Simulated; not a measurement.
# Ionising phosphorus step by step, P to P⁴⁺

How much does each further electron of phosphorus cost? Each ion is computed in its NIST ground configuration. Each value is a difference of total energies (Δ-SCF).

The numbers are computed with a radial shooting solver on a logarithmic mesh, Libxc functionals (non-relativistic Kohn-Sham, r2SCAN, spin-polarised, spherical densities, point nucleus; open shells are filled with parallel spins first), except any that are marked as measured or tabulated.

## Step 1: The atom as given

* element: phosphorus (Z = 15)
* charges: 0 to 4
* first configuration: [Ne] 3s2 3p3
* last configuration: [Ne] 3s1

The outer shells:

P
```
[Ne] core
3s [↑↓]
3p [↑ ][↑ ][↑ ]
```

P⁴⁺
```
[Ne] core
3s [↑ ]
```

## Step 2: P, [Ne] 3s2 3p3

Input:

```text
Z 15
configuration [Ne] 3s2 3p3
relativity non-relativistic
functional r2scan,r2scan
spin polarised
nucleus point
```

## Step 3: P⁺, [Ne] 3s2 3p2

Input:

```text
Z 15
configuration [Ne] 3s2 3p2
relativity non-relativistic
functional r2scan,r2scan
spin polarised
nucleus point
```

## Step 4: P²⁺, [Ne] 3s2 3p1

Input:

```text
Z 15
configuration [Ne] 3s2 3p1 4s0 3d0
relativity non-relativistic
functional r2scan,r2scan
spin polarised
nucleus point
```

## Step 5: P³⁺, [Ne] 3s2

Input:

```text
Z 15
configuration [Ne] 3s2
relativity non-relativistic
functional r2scan,r2scan
spin polarised
nucleus point
```

## Step 6: P⁴⁺, [Ne] 3s1

Input:

```text
Z 15
configuration [Ne] 3s1
relativity non-relativistic
functional r2scan,r2scan
spin polarised
nucleus point
```

Q: Predict the outcome of this session. Wanted: for each run, species; configuration; Δ-SCF; −ε(HOMO); NIST; error.

As calculated:

```csv
species,configuration,Δ-SCF (eV),−ε(HOMO) (eV),NIST (eV),error (%)
P,[Ne] 3s2 3p3,10.915,6.696,10.487 (exp.),+4.1
P⁺,[Ne] 3s2 3p2,20.068,15.332,19.769 (semi-emp.),+1.5
P²⁺,[Ne] 3s2 3p1,29.972,24.935,30.203 (exp.),-0.8
P³⁺,[Ne] 3s2,50.629,45.710,51.444 (exp.),-1.6
```

What this shows: Reference values: NIST Atomic Spectra Database (exp. measured, semi-emp. semi-empirical, theory a theoretical value adopted there). Per unit of the charge left behind, the cost jumps most at P³⁺ ([Ne] 3s2): from 29.972 to 50.629 eV. There the highest level belongs to another shell. Against the measured or semi-empirical entries the Δ-SCF values err by +0.8 % on average (signed), at worst +4.1 % (P). Minus the highest eigenvalue gives 61 to 90 % of the Δ-SCF value along the ladder. Open shells are spherical and high-spin; term and fine-structure splittings are not resolved.

**Sources of the measured values.**

From NIST Atomic Spectra Database: ionisation energy of P 10.4867 eV; ionisation energy of P²⁺ 30.2026 eV; ionisation energy of P³⁺ 51.4439 eV.

Run times: 5 timed runs behind this took 0.06 to 2.4 s of wall time each (median 0.07 s), on one thread (processor not recorded).
